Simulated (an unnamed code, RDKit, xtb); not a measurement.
# C8H8O: ranking a sample of isomers, part 2 of 2

Which of a sample of isomers of C8H8O is the most stable in the gas at 298.15 K, and what are its properties? The sample is small against all isomers, and the most stable one of this formula need not be in it.

xtb, the unnamed code and PySCF; isolated molecules. Earlier steps stand in the parts before.

### 10 c020a at MP2/def2-TZVPP

input.yaml

```yaml
crystal:
  periodic: [false, false, false]
  atoms:
    - symbol: C
      position_ang: [-0.289743, -0.487757, -2.515650]
    - symbol: C
      position_ang: [0.527226, 0.350926, -1.547553]
    - symbol: C
      position_ang: [0.106592, 0.388810, -0.102576]
    - symbol: C
      position_ang: [0.874118, 1.172234, 0.786088]
    - symbol: C
      position_ang: [0.535184, 1.248651, 2.140839]
    - symbol: C
      position_ang: [-0.578622, 0.540953, 2.626975]
    - symbol: C
      position_ang: [-1.349385, -0.241592, 1.752370]
    - symbol: C
      position_ang: [-1.009374, -0.318031, 0.393905]
    - symbol: O
      position_ang: [1.506119, 0.982790, -1.929743]
    - symbol: H
      position_ang: [0.152401, -0.400811, -3.523893]
    - symbol: H
      position_ang: [-0.300619, -1.553632, -2.207661]
    - symbol: H
      position_ang: [-1.345631, -0.148303, -2.544332]
    - symbol: H
      position_ang: [1.738454, 1.712256, 0.371320]
    - symbol: H
      position_ang: [1.139578, 1.862174, 2.826343]
    - symbol: H
      position_ang: [-0.847041, 0.599815, 3.692957]
    - symbol: H
      position_ang: [-2.221222, -0.795917, 2.131702]
    - symbol: H
      position_ang: [-1.621396, -0.934592, -0.280511]
basis:
  gaussian:
    orbitals: def2-TZVPP
correlation:
  method: mp2
  frozen_orbitals: {C: 1, H: 0, O: 1}
```

Launch:

```
dft run input.yaml --threads 4 --pin off --max-ram 8700MiB --events-out events.jsonl --progress --plain --runs-dir runs
```

Output:

```text
Warning: RAYON_NUM_THREADS=4 ignored (pool sized by the plan → 4); use --threads N
Functional definition: HF
  name "HF"
  exchange = exact_x
  correlation = 0
2379 factors; integrals over basis functions are off by at most 1.2e-3 eV
mean field evaluation 1: about -10404.4484 eV, gradient 5.0e1 eV
mean field evaluation 2: about -10404.9330 eV, gradient 4.9e1 eV
mean field evaluation 4: about -10411.1488 eV, gradient 7.9e0 eV
mean field evaluation 8: about -10411.3205 eV, gradient 5.7e-1 eV
mean field evaluation 16: about -10411.3228 eV, gradient 4.9e-6 eV
mean field -10411.32283343 eV, -382.6090570804 hartree, gradient 4.9e-6 eV, S^2 0.000000; 0 other end points of the search recorded, 0 dependent functions left out; unrestricted orbitals would lower it
9 core orbitals not correlated: weight in the atoms' cores, before any rotation towards them, 1.000 or more for the frozen orbitals, at most 0.000 for the correlated occupied ones
reference -10411.32283343 eV, -382.6090570804 hartree; 23, 23 occupied and 359, 359 virtual orbitals, 2379 factors
second order -40.82482198 eV of doubles, -0.00000000 eV of singles
Total energy: -10452.14765541 eV, -384.1093416162 hartree
```

Run time: 14 s. Hardware: 4 threads of Intel Xeon Platinum 8488C (Sapphire Rapids), shared host; peak memory 1.7 GiB.

### 11 c234a at CCSD(T)/def2-SVP

input.yaml

```yaml
crystal:
  periodic: [false, false, false]
  atoms:
    - {symbol: C, position_ang: [0.326074, -1.021993, -3.166327]}
    - {symbol: C, position_ang: [-0.092759, -0.280468, -2.128147]}
    - {symbol: C, position_ang: [0.206296, 0.340784, 0.138321]}
    - {symbol: C, position_ang: [0.975991, 1.168313, 0.977521]}
    - {symbol: C, position_ang: [0.505622, 1.485962, 2.257047]}
    - {symbol: C, position_ang: [-0.730057, 0.988772, 2.707370]}
    - {symbol: C, position_ang: [-1.486435, 0.158356, 1.867276]}
    - {symbol: C, position_ang: [-1.024312, -0.177147, 0.584480]}
    - {symbol: O, position_ang: [0.740639, 0.050635, -1.094404]}
    - {symbol: H, position_ang: [1.342259, -1.441309, -3.192861]}
    - {symbol: H, position_ang: [-0.348762, -1.198671, -4.014042]}
    - {symbol: H, position_ang: [-1.108093, 0.152234, -2.067476]}
    - {symbol: H, position_ang: [1.935509, 1.551385, 0.601564]}
    - {symbol: H, position_ang: [1.109780, 2.135042, 2.909060]}
    - {symbol: H, position_ang: [-1.097594, 1.243581, 3.712224]}
    - {symbol: H, position_ang: [-2.447998, -0.249370, 2.214873]}
    - {symbol: H, position_ang: [-1.603743, -0.857862, -0.055457]}
basis:
  gaussian:
    orbitals: def2-SVP
correlation:
  method: ccsd_t
  frozen_orbitals: {C: 1, H: 0, O: 1}
```

Launch:

```
dft run input.yaml --threads 4 --pin off --max-ram 8700MiB --events-out events.jsonl --progress --plain --runs-dir runs
```

Output, shortened:

```text
Warning: RAYON_NUM_THREADS=4 ignored (pool sized by the plan → 4); use --threads N
[... 2 set-up lines as earlier in the session ...]
[...]
1716 factors; integrals over basis functions are off by at most 1.2e-3 eV
[...]
mean field -10398.64069964 eV, -382.1429972600 hartree, gradient 1.7e-6 eV, S^2 0.000000; 0 other end points of the search recorded, 0 dependent functions left out; unrestricted orbitals would lower it
9 core orbitals not correlated: weight in the atoms' cores, before any rotation towards them, 1.000 or more for the frozen orbitals, at most 0.000 for the correlated occupied ones
reference -10398.64069964 eV, -382.1429972600 hartree; 23, 23 occupied and 134, 134 virtual orbitals, 1716 factors
second order -33.33158152 eV of doubles, -0.00000000 eV of singles
cycle   1  -33.69501194 eV  change   -3.6e-1 eV  update   1.4e-1
[...]
cycle   9  -34.89943738 eV  change   -5.5e-6 eV  update   3.8e-5
perturbative correction -1.46999193 eV, -0.0540212069 hartree
Total energy: -10435.01012895 eV, -383.4795491349 hartree
```

Wall time 49 s (4 threads of Intel Xeon Platinum 8488C (Sapphire Rapids), shared host); peak memory 2.1 GiB.

For c020a, c234a, c889a the log finds that unrestricted Hartree-Fock orbitals lie lower, a sign to watch the closed-shell reference there.

### 12 The ranking

Energies in kcal/mol from c020a; G adds the thermal terms to the CCSD(T)/def2-SVP + MP2/def2-TZVPP - MP2/def2-SVP energy. The columns left of the relaxed level are at the tight-binding geometries.

```
label          SMILES     spin  GFN2-xTB  HF/STO-3G  r2SCAN-D4/def2-SVP  PBE-D3(BJ)/def2-SVP  HF/def2-SVP  MP2/def2-SVP  CCSD(T)/def2-SVP + MP2/def2-TZVPP - MP2/def2-SVP     G  share at equilibrium     T1
c020a  CC(=O)c1ccccc1  singlet       0.0        0.0                 0.0                  0.0          0.0           0.0                                               0.0   0.0               100.0 %  0.013
c234a    C=COc1ccccc1  singlet      12.0       22.0                25.9                 24.8         27.1          29.9                                              25.2  24.8               < 0.1 %  0.012
c889a  Cc1ccccc(=O)c1  singlet      23.8       42.5                27.0                 25.3         32.3          31.2                                              27.3  26.9               < 0.1 %  0.015
```

Lowest found: c020a, `CC(=O)c1ccccc1`, a singlet. Some bond lengths: C1–C2 1.519 Å, C2–C3 1.505 Å, C3–C4 1.412 Å, C4–C5 1.399 Å, C5–C6 1.406 Å, C6–C7 1.404 Å, C3–C8 1.411 Å, C7–C8 1.402 Å, C2–O9 1.226 Å, C1–H10 1.104 Å, C1–H11 1.110 Å, C1–H12 1.109 Å, C4–H13 1.100 Å, C5–H14 1.101 Å, C6–H15 1.101 Å, C7–H16 1.101 Å. Some angles: C1–C2–C3 118.4°, C1–C2–O9 121.0°, C3–C2–O9 120.6°, C2–C3–C4 117.8°, C2–C3–C8 123.1°, C4–C3–C8 119.1°, C3–C4–C5 120.6°, C4–C5–C6 120.0°, C5–C6–C7 120.0°, C6–C7–C8 120.0°.

```xyz
17

C    -0.2897   -0.4878   -2.5156
C     0.5272    0.3509   -1.5476
C     0.1066    0.3888   -0.1026
C     0.8741    1.1722    0.7861
C     0.5352    1.2487    2.1408
C    -0.5786    0.5410    2.6270
C    -1.3494   -0.2416    1.7524
C    -1.0094   -0.3180    0.3939
O     1.5061    0.9828   -1.9297
H     0.1524   -0.4008   -3.5239
H    -0.3006   -1.5536   -2.2077
H    -1.3456   -0.1483   -2.5443
H     1.7385    1.7123    0.3713
H     1.1396    1.8622    2.8263
H    -0.8470    0.5998    3.6930
H    -2.2212   -0.7959    2.1317
H    -1.6214   -0.9346   -0.2805
```

### 13 What came out

What follows sums up all 2 parts.

| quantity | value |
| --- | --- |
| lowest structure found | CC(=O)c1ccccc1, singlet |
| next finalist | C=COc1ccccc1, singlet, 24.8 kcal/mol higher in G |
| share at equilibrium, among the finalists | 100.0 % |
| funnel | 31 starts, 30 minima at GFN2-xTB, 11 screening runs, 3 relaxed, 3 ranked |

In words: The lowest structure found is `CC(=O)c1ccccc1`. Among the finalists first place is clear (24.8 kcal/mol); structures outside the list aren't covered. GFN2-xTB, HF/STO-3G, r2SCAN-D4/def2-SVP, PBE-D3(BJ)/def2-SVP, HF/def2-SVP and MP2/def2-SVP already put its bonding pattern lowest among the structures in one piece. Measured heats of formation are -86.7 kJ/mol (298.15 K; CRC Handbook of Chemistry and Physics) for c020a and 22.7 kJ/mol (298.15 K; CRC Handbook of Chemistry and Physics) for c234a: a difference of +109.4 kJ/mol, against +103.5 calculated. The search is not exhaustive (a finite list of starts, one conformer a finalist), so a lower isomer can't be ruled out. Only 14 drawn patterns were tried, so whole families of isomers are missing, and the result ranks this sample alone. The lowest isomer need not be the one that is made and kept in a bottle, which depends on barriers.
